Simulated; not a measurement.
# C₂H₇AlBFSi: a spread of methods and bases

How do the results and run time of C₂H₇AlBFSi respond when the settings are drawn wide?

Program: an electronic-structure code, Gaussian basis. Level of theory: the settings change from run to run. These are calculated values, not measurements.

## (1) The relaxed structure

The structure was relaxed beforehand with PBE0-D4 in a triple-zeta def2 set.

13 atoms, charge 0, spin multiplicity 1.

Atoms are counted from 1 here; the program's logs count them from 0.

Bond lengths: C1–C2 1.481 Å, C1–B5 1.605 Å, C1–H7 1.085 Å, C1–H8 1.085 Å, C2–Si3 1.761 Å, C2–B5 1.695 Å, C2–H9 1.082 Å, Si3–F4 1.591 Å, Si3–B5 2.081 Å, Si3–H10 1.470 Å, Si3–H11 1.702 Å, B5–Al6 2.076 Å, B5–H11 1.311 Å, Al6–H12 1.596 Å, Al6–H13 1.597 Å. Angles: C2–C1–B5 66.5°, C2–C1–H7 115.8°, C2–C1–H8 118.8°, B5–C1–H7 115.8°, B5–C1–H8 119.9°, H7–C1–H8 112.8°, C1–C2–Si3 109.9°, C1–C2–B5 60.3°, C1–C2–H9 122.4°, Si3–C2–B5 74.0°, Si3–C2–H9 125.8°, B5–C2–H9 119.5°, C2–Si3–F4 123.3°, C2–Si3–B5 51.6°, C2–Si3–H10 123.2°, C2–Si3–H11 87.5°, F4–Si3–B5 123.9°, F4–Si3–H10 107.8° and more.

## (2) SVWN5/ANO-RCC-VTZP

in.yaml

```yaml
crystal:
  periodic: [false, false, false]
  atoms:
    - {symbol: C, position_ang: [-0.155532, -1.488415, 0.448142]}
    - {symbol: C, position_ang: [1.074420, -0.717667, 0.152075]}
    - {symbol: Si, position_ang: [0.970503, -0.021552, -1.462279]}
    - {symbol: F, position_ang: [0.805392, -0.895616, -2.781373]}
    - {symbol: B, position_ang: [-0.436856, 0.045918, 0.068685]}
    - {symbol: Al, position_ang: [-1.200437, 1.628645, 1.173187]}
    - {symbol: H, position_ang: [-0.307771, -1.752503, 1.489862]}
    - {symbol: H, position_ang: [-0.453341, -2.277885, -0.233267]}
    - {symbol: H, position_ang: [1.776736, -0.427896, 0.922201]}
    - {symbol: H, position_ang: [1.621360, 1.241659, -1.837433]}
    - {symbol: H, position_ang: [-0.706789, 0.120318, -1.212323]}
    - {symbol: H, position_ang: [-1.967301, 2.871583, 0.529728]}
    - {symbol: H, position_ang: [-0.999984, 1.638909, 2.757492]}
basis:
  gaussian: {orbitals: ANO-RCC-VTZP}
hamiltonian: {xc: {name: SVWN5}}
output: {forces: true}
```

The run is started by

```bash
dft run in.yaml --threads 4 --pin off --events-out ev --progress --plain --max-ram 10444MiB
```

Log:

```text
Functional definition: SVWN5
  name "SVWN5"
  cite "Dirac, Proc. Camb. Phil. Soc. 26, 376 (1930) doi:10.1017/S0305004100016108"
  cite "Slater, Phys. Rev. 81, 385 (1951) doi:10.1103/PhysRev.81.385"
  cite "Vosko, Wilk & Nusair, Can. J. Phys. 58, 1200 (1980) doi:10.1139/p80-159"
  exchange = slater_x
  correlation = vwn5_c
2016 factors; their error is unknown
mean field evaluation 1: about -19967.4816 eV, gradient 8.4e1 eV
mean field evaluation 2: about -19841.8603 eV, gradient 1.9e2 eV
mean field evaluation 4: about -19983.9085 eV, gradient 2.5e1 eV
mean field evaluation 8: about -19984.9398 eV, gradient 1.8e-1 eV
mean field evaluation 16: about -19984.8937 eV, gradient 4.4e-3 eV
mean field -19984.89368144 eV, -734.4312965454 hartree, gradient 5.1e-5 eV, S^2 0.000000; 0 other end points of the search recorded, 0 dependent functions left out
the calculation of the forces begins
reference -19984.89375790 eV, -734.4312993552 hartree; 30, 30 occupied and 256, 256 virtual orbitals, 2016 factors
Total energy: -19984.89375790 eV, -734.4312993552 hartree
Relativity: scalar
Atom 0 at    -0.155532    -1.488415     0.448142 Å, force     0.305851     0.453439    -0.177849 eV/Å
Atom 1 at     1.074420    -0.717667     0.152075 Å, force    -0.540671    -0.116339    -0.116796 eV/Å
Atom 2 at     0.970503    -0.021552    -1.462279 Å, force     0.050076     0.048796     0.298200 eV/Å
Atom 3 at     0.805392    -0.895616    -2.781373 Å, force    -0.070647    -0.180035    -0.213898 eV/Å
Atom 4 at    -0.436856     0.045918     0.068685 Å, force     0.144605    -0.079579     0.030893 eV/Å
Atom 5 at    -1.200437     1.628645     1.173187 Å, force     0.094828    -0.178904    -0.160807 eV/Å
Atom 6 at    -0.307771    -1.752503     1.489862 Å, force    -0.049288    -0.059631     0.286113 eV/Å
Atom 7 at    -0.453341    -2.277885    -0.233267 Å, force    -0.100156    -0.190012    -0.195373 eV/Å
Atom 8 at     1.776736    -0.427896     0.922201 Å, force     0.207096     0.084999     0.210611 eV/Å
Atom 9 at     1.621360     1.241659    -1.837433 Å, force     0.079075     0.169899    -0.052207 eV/Å
Atom 10 at    -0.706789     0.120318    -1.212323 Å, force    -0.099999     0.005861     0.043444 eV/Å
Atom 11 at    -1.967301     2.871583     0.529728 Å, force    -0.034777     0.052184    -0.026680 eV/Å
Atom 12 at    -0.999984     1.638909     2.757492 Å, force     0.014008    -0.010675     0.074348 eV/Å
Dipole moment:     0.271691    -0.070804    -0.106797 e Å
```

It took 6 s on 4 threads of Arm Neoverse V2, shared host; peak memory 0.69 GiB.

Largest force 0.575 eV/Å, dipole 1.44 D.

## (3) PBE-QIDH/ANO-RCC-VTZP

Set apart from the defaults: charge -1, multiplicity 2.

in.yaml: that of step 2 with these lines changed.

```diff
@@ -18,3 +18,5 @@
   gaussian: {orbitals: ANO-RCC-VTZP}
-hamiltonian: {xc: {name: SVWN5}}
+total_charge: -1
+magnetization: {spin_polarized: true, initial_magnetization: 1}
+hamiltonian: {xc: {name: PBE-QIDH}}
 output: {forces: true}
```

The command is unchanged.

Log:

```text
Functional definition: PBE-QIDH
  name "PBE-QIDH"
  cite "Brémond, Sancho-García, Pérez-Jiménez & Adamo, J. Chem. Phys. 141, 031101 (2014) doi:10.1063/1.4890314"
  cite "Perdew, Burke & Ernzerhof, Phys. Rev. Lett. 77, 3865 (1996) doi:10.1103/PhysRevLett.77.3865"
  parameter a = 3^(-1/3)
  parameter c = 1/3
  exchange = (1 - a)*pbe_x + a*exact_x
  correlation = (1 - c)*pbe_c + c*(mp2_os + mp2_ss)
1695 factors; integrals over basis functions are off by at most 1.2e-3 eV
mean field evaluation 1: about -20059.3677 eV, gradient 2.3e1 eV
mean field evaluation 2: about -20059.4916 eV, gradient 2.3e1 eV
mean field evaluation 4: about -20062.8545 eV, gradient 3.3e0 eV
mean field evaluation 8: about -20062.9372 eV, gradient 3.4e-1 eV
mean field evaluation 16: about -20062.9395 eV, gradient 5.1e-3 eV
mean field -20062.93950587 eV, -737.2994276919 hartree, gradient 6.6e-6 eV, S^2 0.759332; 0 other end points of the search recorded, 0 dependent functions left out
14 core orbitals not correlated: weight in the atoms' cores, before any rotation towards them, 1.000 or more for the frozen orbitals, at most 0.000 for the correlated occupied ones
reference -20062.93953243 eV, -737.2994286678 hartree; 17, 16 occupied and 255, 256 virtual orbitals, 1695 factors
second order -28.52856213 eV of doubles, -0.00000000 eV of singles
the calculation of the forces begins
mean field evaluation 32: about -20062.7930 eV, gradient 5.6e-1 eV
Total energy: -20072.44905314 eV, -737.6488971082 hartree
Relativity: scalar
Atom 0 at    -0.155532    -1.488415     0.448142 Å, force    -0.239408    -0.161184    -0.165157 eV/Å
Atom 1 at     1.074420    -0.717667     0.152075 Å, force     0.672603    -0.107104    -0.395119 eV/Å
Atom 2 at     0.970503    -0.021552    -1.462279 Å, force    -0.220060     0.284765     1.010224 eV/Å
Atom 3 at     0.805392    -0.895616    -2.781373 Å, force     0.015998    -0.226111    -0.505756 eV/Å
Atom 4 at    -0.436856     0.045918     0.068685 Å, force    -0.116520    -0.143736     0.324574 eV/Å
Atom 5 at    -1.200437     1.628645     1.173187 Å, force    -0.088846     0.302561     0.044759 eV/Å
Atom 6 at    -0.307771    -1.752503     1.489862 Å, force    -0.047540     0.138372    -0.169233 eV/Å
Atom 7 at    -0.453341    -2.277885    -0.233267 Å, force     0.116429    -0.042541     0.107274 eV/Å
Atom 8 at     1.776736    -0.427896     0.922201 Å, force    -0.165846     0.068124    -0.123225 eV/Å
Atom 9 at     1.621360     1.241659    -1.837433 Å, force    -0.061792    -0.169071    -0.071229 eV/Å
Atom 10 at    -0.706789     0.120318    -1.212323 Å, force     0.209745    -0.044121    -0.145746 eV/Å
Atom 11 at    -1.967301     2.871583     0.529728 Å, force    -0.090215     0.145506    -0.104477 eV/Å
Atom 12 at    -0.999984     1.638909     2.757492 Å, force     0.015453    -0.045461     0.193110 eV/Å
Dipole moment:     0.950933    -1.141841    -1.272008 e Å
```

It took 67 s on 4 threads of Arm Neoverse V2, shared host; peak memory 1.8 GiB.

Largest force 1.072 eV/Å, ⟨S²⟩ 0.759.

## (4) B97M-V/6-31++G**

This run has atoms shaken by 0.03 Å, relativity set to scalar.

in.yaml

```yaml
crystal:
  periodic: [false, false, false]
  atoms:
    - {symbol: C, position_ang: [-0.157673, -1.467959, 0.474757]}
    - {symbol: C, position_ang: [1.080794, -0.724232, 0.154281]}
    - {symbol: Si, position_ang: [0.961661, 0.023752, -1.470537]}
    - {symbol: F, position_ang: [0.798525, -0.965385, -2.781430]}
    - {symbol: B, position_ang: [-0.425510, 0.057749, 0.031999]}
    - {symbol: Al, position_ang: [-1.217705, 1.641285, 1.126459]}
    - {symbol: H, position_ang: [-0.305045, -1.770591, 1.494587]}
    - {symbol: H, position_ang: [-0.475994, -2.324321, -0.215348]}
    - {symbol: H, position_ang: [1.691280, -0.391364, 0.869279]}
    - {symbol: H, position_ang: [1.609967, 1.249203, -1.830686]}
    - {symbol: H, position_ang: [-0.709300, 0.083098, -1.170766]}
    - {symbol: H, position_ang: [-1.972835, 2.856539, 0.472337]}
    - {symbol: H, position_ang: [-1.012602, 1.640968, 2.759386]}
basis:
  gaussian: {orbitals: "6-31++G**"}
hamiltonian: {xc: {name: B97M-V}, pseudopotentials: {relativity: scalar}}
```

Launched as before.

Log:

```text
Functional definition: B97M-V
  name "B97M-V"
  cite "Mardirossian & Head-Gordon, J. Chem. Phys. 142, 074111 (2015) doi:10.1063/1.4907719"
  cite "Becke, J. Chem. Phys. 107, 8554 (1997) doi:10.1063/1.475007"
  cite "Vydrov & Van Voorhis, J. Chem. Phys. 133, 244103 (2010) doi:10.1063/1.3521275"
  # Of w^i u^j: cxij and so on, Table III.
  parameter cx00 = 1.000
  parameter cx01 = 1.308
  parameter cx02 = 1.901
  parameter cx10 = 0.416
  parameter cx11 = 3.070
  parameter css00 = 1.000
  parameter css02 = -1.855
  parameter css10 = -5.668
  parameter css32 = -20.497
  parameter css42 = -20.364
  parameter cos00 = 1.000
  parameter cos01 = 1.573
  parameter cos03 = -6.298
  parameter cos10 = 2.535
  parameter cos32 = -6.427
  parameter b = 6.0
  parameter c = 0.01
  gx(w, u) = cx00 + cx01*u + cx02*u^2 + (cx10 + cx11*u)*w
  gss(w, u) = css00 + css02*u^2 + css10*w + (css32*w^3 + css42*w^4)*u^2
  gos(w, u) = cos00 + cos01*u + cos03*u^3 + cos10*w + cos32*w^3*u^2
  exchange = spin_sum(e_x_unif_s*gx(b97_w, b97_u_x))
  correlation = spin_sum(e_c_pw_mod_same_spin*gss(b97_w, b97_u_same))
      + integral(e_c_pw_mod_opposite_spin*gos(b97_w_opposite, b97_u_opposite)) + vv10(b, c)
1603 factors; their error is unknown
mean field evaluation 1: about -20063.5534 eV, gradient 7.8e1 eV
mean field evaluation 2: about -19961.2696 eV, gradient 1.7e2 eV
mean field evaluation 4: about -20078.9728 eV, gradient 1.9e1 eV
mean field evaluation 8: about -20079.6717 eV, gradient 7.9e-2 eV
mean field evaluation 16: about -20079.5612 eV, gradient 1.5e-4 eV
mean field -20079.56117719 eV, -737.9102628464 hartree, gradient 2.8e-5 eV, S^2 0.000000; 0 other end points of the search recorded, 0 dependent functions left out
reference -20079.56132092 eV, -737.9102681282 hartree; 30, 30 occupied and 134, 134 virtual orbitals, 1603 factors
Total energy: -20079.56132092 eV, -737.9102681282 hartree
Relativity: scalar
```

Run time: 7.5 s. Hardware: 4 threads of Arm Neoverse V2, shared host; peak memory 0.34 GiB.

## (5) wB97M-V/def2-mTZVP

Set apart from the defaults: charge -1, multiplicity 2, density fitting with def2-universal-jkfit, high accuracy.

in.yaml

```yaml
crystal:
  periodic: [false, false, false]
  atoms:
    - {symbol: C, position_ang: [-0.155532, -1.488415, 0.448142]}
    - {symbol: C, position_ang: [1.074420, -0.717667, 0.152075]}
    - {symbol: Si, position_ang: [0.970503, -0.021552, -1.462279]}
    - {symbol: F, position_ang: [0.805392, -0.895616, -2.781373]}
    - {symbol: B, position_ang: [-0.436856, 0.045918, 0.068685]}
    - {symbol: Al, position_ang: [-1.200437, 1.628645, 1.173187]}
    - {symbol: H, position_ang: [-0.307771, -1.752503, 1.489862]}
    - {symbol: H, position_ang: [-0.453341, -2.277885, -0.233267]}
    - {symbol: H, position_ang: [1.776736, -0.427896, 0.922201]}
    - {symbol: H, position_ang: [1.621360, 1.241659, -1.837433]}
    - {symbol: H, position_ang: [-0.706789, 0.120318, -1.212323]}
    - {symbol: H, position_ang: [-1.967301, 2.871583, 0.529728]}
    - {symbol: H, position_ang: [-0.999984, 1.638909, 2.757492]}
basis:
  gaussian: {orbitals: def2-mTZVP, fitting: {mean_field: def2-universal-jkfit}}
total_charge: -1
magnetization: {spin_polarized: true, initial_magnetization: 1}
hamiltonian: {xc: {name: wB97M-V}}
accuracy: high
output: {forces: true}
```

The command is unchanged.

Log:

```text
Functional definition: wB97M-V
  name "wB97M-V"
  cite "Mardirossian & Head-Gordon, J. Chem. Phys. 144, 214110 (2016) doi:10.1063/1.4952647"
  cite "Becke, J. Chem. Phys. 107, 8554 (1997) doi:10.1063/1.475007"
  cite "Vydrov & Van Voorhis, J. Chem. Phys. 133, 244103 (2010) doi:10.1063/1.3521275"
  # Of w^i u^j: cxij and so on, Table III.
  parameter omega = 0.3/bohr
  parameter cx = 0.15
  parameter cx01 = 1.007
  parameter cx10 = 0.259
  parameter css00 = 0.443
  parameter css04 = -1.437
  parameter css10 = -4.535
  parameter css20 = -3.390
  parameter css43 = 4.278
  parameter cos00 = 1.000
  parameter cos10 = 1.358
  parameter cos20 = 2.924
  parameter cos21 = -8.812
  parameter cos60 = -1.390
  parameter cos61 = 9.142
  parameter b = 6.0
  parameter c = 0.01
  gx(w, u) = 1 - cx + cx01*u + cx10*w
  gss(w, u) = css00 + css04*u^4 + css10*w + css20*w^2 + css43*w^4*u^3
  gos(w, u) = cos00 + cos10*w + (cos20 + cos21*u)*w^2 + (cos60 + cos61*u)*w^6
  exchange = spin_sum(e_x_unif_sr(omega)*gx(b97_w, b97_u_x)) + cx*exact_x_sr(omega) + exact_x_lr(omega)
  correlation = spin_sum(e_c_pw_mod_same_spin*gss(b97_w, b97_u_same))
      + integral(e_c_pw_mod_opposite_spin*gos(b97_w_opposite, b97_u_opposite)) + vv10(b, c)
684 factors; integrals over basis functions are off by at most 1.6e0 eV
684 factors; integrals over basis functions are off by at most 2.7e-7 eV
mean field evaluation 1: about -20049.4364 eV, gradient 2.8e1 eV
mean field evaluation 2: about -20050.3580 eV, gradient 2.6e1 eV
mean field evaluation 4: about -20053.8492 eV, gradient 1.3e0 eV
mean field evaluation 8: about -20053.8725 eV, gradient 1.0e-1 eV
mean field evaluation 16: about -20053.8734 eV, gradient 1.2e-3 eV
mean field evaluation 32: about -20053.8734 eV, gradient 7.5e-7 eV
mean field -20053.87335714 eV, -736.9662528712 hartree, gradient 9.7e-8 eV, S^2 0.752394; 4 other end points of the search recorded, 0 dependent functions left out
the calculation of the forces begins
reference -20053.87336276 eV, -736.9662530777 hartree; 31, 30 occupied and 110, 111 virtual orbitals, 684 factors
Total energy: -20053.87336276 eV, -736.9662530777 hartree
Atom 0 at    -0.155532    -1.488415     0.448142 Å, force    -0.380894    -0.128402    -0.125958 eV/Å
Atom 1 at     1.074420    -0.717667     0.152075 Å, force     0.860797    -0.075541    -0.602725 eV/Å
Atom 2 at     0.970503    -0.021552    -1.462279 Å, force    -0.041339     0.546393     1.315768 eV/Å
Atom 3 at     0.805392    -0.895616    -2.781373 Å, force    -0.021615    -0.511348    -0.972855 eV/Å
Atom 4 at    -0.436856     0.045918     0.068685 Å, force    -0.321378    -0.051672     0.561822 eV/Å
Atom 5 at    -1.200437     1.628645     1.173187 Å, force    -0.143516     0.285116     0.031992 eV/Å
Atom 6 at    -0.307771    -1.752503     1.489862 Å, force    -0.070674     0.066179    -0.026296 eV/Å
Atom 7 at    -0.453341    -2.277885    -0.233267 Å, force     0.088563    -0.194783     0.038073 eV/Å
Atom 8 at     1.776736    -0.427896     0.922201 Å, force    -0.070310     0.095343    -0.003854 eV/Å
Atom 9 at     1.621360     1.241659    -1.837433 Å, force    -0.034487    -0.142831    -0.095792 eV/Å
Atom 10 at    -0.706789     0.120318    -1.212323 Å, force     0.192668    -0.031063    -0.238181 eV/Å
Atom 11 at    -1.967301     2.871583     0.529728 Å, force    -0.101471     0.195392    -0.139929 eV/Å
Atom 12 at    -0.999984     1.638909     2.757492 Å, force     0.043657    -0.052782     0.257935 eV/Å
Dipole moment:     1.227474    -1.183602    -1.359501 e Å
```

Run time: 69 s. Hardware: 4 threads of Arm Neoverse V2, shared host; peak memory 1.5 GiB.

Largest force 1.425 eV/Å, ⟨S²⟩ 0.752.

## (6) PBE-QIDH/def2-TZVPD

Options: a point charge of 1.00 e beside it, the search for lower states set to full.

in.yaml: that of step 5 with these lines changed.

```diff
@@ -17,7 +17,4 @@
 basis:
-  gaussian: {orbitals: def2-mTZVP, fitting: {mean_field: def2-universal-jkfit}}
-total_charge: -1
-magnetization: {spin_polarized: true, initial_magnetization: 1}
-hamiltonian: {xc: {name: wB97M-V}}
-accuracy: high
-output: {forces: true}
+  gaussian: {orbitals: def2-TZVPD, point_charges: [{charge: 1.00, position_ang: [4.705, 0.604, -0.761]}]}
+hamiltonian: {xc: {name: PBE-QIDH}}
+scf: {lower_state_search: full}
```

The command is unchanged.

Log:

```text
Functional definition: PBE-QIDH
  name "PBE-QIDH"
  cite "Brémond, Sancho-García, Pérez-Jiménez & Adamo, J. Chem. Phys. 141, 031101 (2014) doi:10.1063/1.4890314"
  cite "Perdew, Burke & Ernzerhof, Phys. Rev. Lett. 77, 3865 (1996) doi:10.1103/PhysRevLett.77.3865"
  parameter a = 3^(-1/3)
  parameter c = 1/3
  exchange = (1 - a)*pbe_x + a*exact_x
  correlation = (1 - c)*pbe_c + c*(mp2_os + mp2_ss)
2007 factors; integrals over basis functions are off by at most 1.1e-3 eV
mean field evaluation 1: about -20024.6133 eV, gradient 5.2e1 eV
mean field evaluation 2: about -20024.6825 eV, gradient 5.2e1 eV
mean field evaluation 4: about -20030.9187 eV, gradient 4.5e0 eV
mean field evaluation 8: about -20030.9926 eV, gradient 3.3e-1 eV
mean field evaluation 16: about -20030.9931 eV, gradient 5.4e-4 eV
mean field -20030.99310451 eV, -736.1254190959 hartree, gradient 5.7e-6 eV, S^2 0.000000; 0 other end points of the search recorded, 0 dependent functions left out
14 core orbitals not correlated: weight in the atoms' cores, before any rotation towards them, 1.000 or more for the frozen orbitals, at most 0.000 for the correlated occupied ones
reference -20030.99312671 eV, -736.1254199119 hartree; 16, 16 occupied and 270, 270 virtual orbitals, 2007 factors
second order -27.37355215 eV of doubles, -0.00000000 eV of singles
Total energy: -20040.11764410 eV, -736.4607397409 hartree
```

Wall time 11 s (4 threads of Arm Neoverse V2, shared host); peak memory 1.2 GiB.

## (7) wB97/def2-mTZVP

Options: charge +1, multiplicity 2.

in.yaml: that of step 6 with these lines changed.

```diff
@@ -17,4 +17,6 @@
 basis:
-  gaussian: {orbitals: def2-TZVPD, point_charges: [{charge: 1.00, position_ang: [4.705, 0.604, -0.761]}]}
-hamiltonian: {xc: {name: PBE-QIDH}}
-scf: {lower_state_search: full}
+  gaussian: {orbitals: def2-mTZVP}
+total_charge: 1
+magnetization: {spin_polarized: true, initial_magnetization: 1}
+hamiltonian: {xc: {name: wB97}}
+output: {forces: true}
```

The command is unchanged.

Log:

```text
Functional definition: wB97
  name "wB97"
  cite "Chai & Head-Gordon, J. Chem. Phys. 128, 084106 (2008) doi:10.1063/1.2834918"
  cite "Becke, J. Chem. Phys. 107, 8554 (1997) doi:10.1063/1.475007"
  parameter omega = 0.4/bohr
  parameter cx1 = 1.13116
  parameter cx2 = -2.74915
  parameter cx3 = 12.0900
  parameter cx4 = -5.71642
  parameter css1 = -2.55352
  parameter css2 = 11.8926
  parameter css3 = -26.9452
  parameter css4 = 17.0927
  parameter cos1 = 3.99051
  parameter cos2 = -17.0066
  parameter cos3 = 1.07292
  parameter cos4 = 8.88211
  # The coefficients of nought are those of the uniform gas.
  exchange = spin_sum(e_x_unif_sr(omega)*poly(b97_u_x, 1, cx1, cx2, cx3, cx4)) + exact_x_lr(omega)
  correlation = spin_sum(e_c_pw_same_spin*poly(b97_u_same, 1, css1, css2, css3, css4))
      + integral(e_c_pw_opposite_spin*poly(b97_u_opposite, 1, cos1, cos2, cos3, cos4))
1438 factors; their error is unknown
506 factors; integrals over basis functions are off by at most 1.4e-5 eV
mean field evaluation 1: about -20030.8100 eV, gradient 5.7e1 eV
mean field evaluation 2: about -20019.1055 eV, gradient 7.3e1 eV
mean field evaluation 4: about -20045.1508 eV, gradient 5.8e0 eV
mean field evaluation 8: about -20045.3081 eV, gradient 2.6e-1 eV
mean field evaluation 16: about -20046.8659 eV, gradient 4.1e-1 eV
mean field evaluation 32: about -20046.7984 eV, gradient 3.4e-1 eV
mean field -20046.89742287 eV, -736.7098920155 hartree, gradient 1.8e-5 eV, S^2 0.761688; 2 other end points of the search recorded, 0 dependent functions left out
the calculation of the forces begins
reference -20046.89740928 eV, -736.7098915160 hartree; 30, 29 occupied and 111, 112 virtual orbitals, 1438 factors
Total energy: -20046.89740928 eV, -736.7098915160 hartree
Atom 0 at    -0.155532    -1.488415     0.448142 Å, force     1.374482     0.048303     0.321931 eV/Å
Atom 1 at     1.074420    -0.717667     0.152075 Å, force    -0.441098    -1.652153     2.397037 eV/Å
Atom 2 at     0.970503    -0.021552    -1.462279 Å, force     0.017826     1.282994    -3.210678 eV/Å
Atom 3 at     0.805392    -0.895616    -2.781373 Å, force     0.138541    -0.126529     0.669106 eV/Å
Atom 4 at    -0.436856     0.045918     0.068685 Å, force    -1.160206    -0.360964    -0.768735 eV/Å
Atom 5 at    -1.200437     1.628645     1.173187 Å, force    -0.302369     1.733722     1.111965 eV/Å
Atom 6 at    -0.307771    -1.752503     1.489862 Å, force     0.072935     0.011259     0.046618 eV/Å
Atom 7 at    -0.453341    -2.277885    -0.233267 Å, force    -0.181746     0.156802    -0.432602 eV/Å
Atom 8 at     1.776736    -0.427896     0.922201 Å, force     0.190893    -0.135264     0.055648 eV/Å
Atom 9 at     1.621360     1.241659    -1.837433 Å, force    -0.145190    -0.110525     0.266856 eV/Å
Atom 10 at    -0.706789     0.120318    -1.212323 Å, force     0.205731    -0.039136     0.077734 eV/Å
Atom 11 at    -1.967301     2.871583     0.529728 Å, force     0.161731    -0.462118    -0.185571 eV/Å
Atom 12 at    -0.999984     1.638909     2.757492 Å, force     0.068470    -0.346391    -0.349310 eV/Å
Dipole moment:     0.273684    -0.113682     0.221635 e Å
```

Run time: 22 s. Hardware: 4 threads of Arm Neoverse V2, shared host; peak memory 0.7 GiB.

Largest force 3.458 eV/Å, ⟨S²⟩ 0.762.

(Part 1 of 2 ends here.)
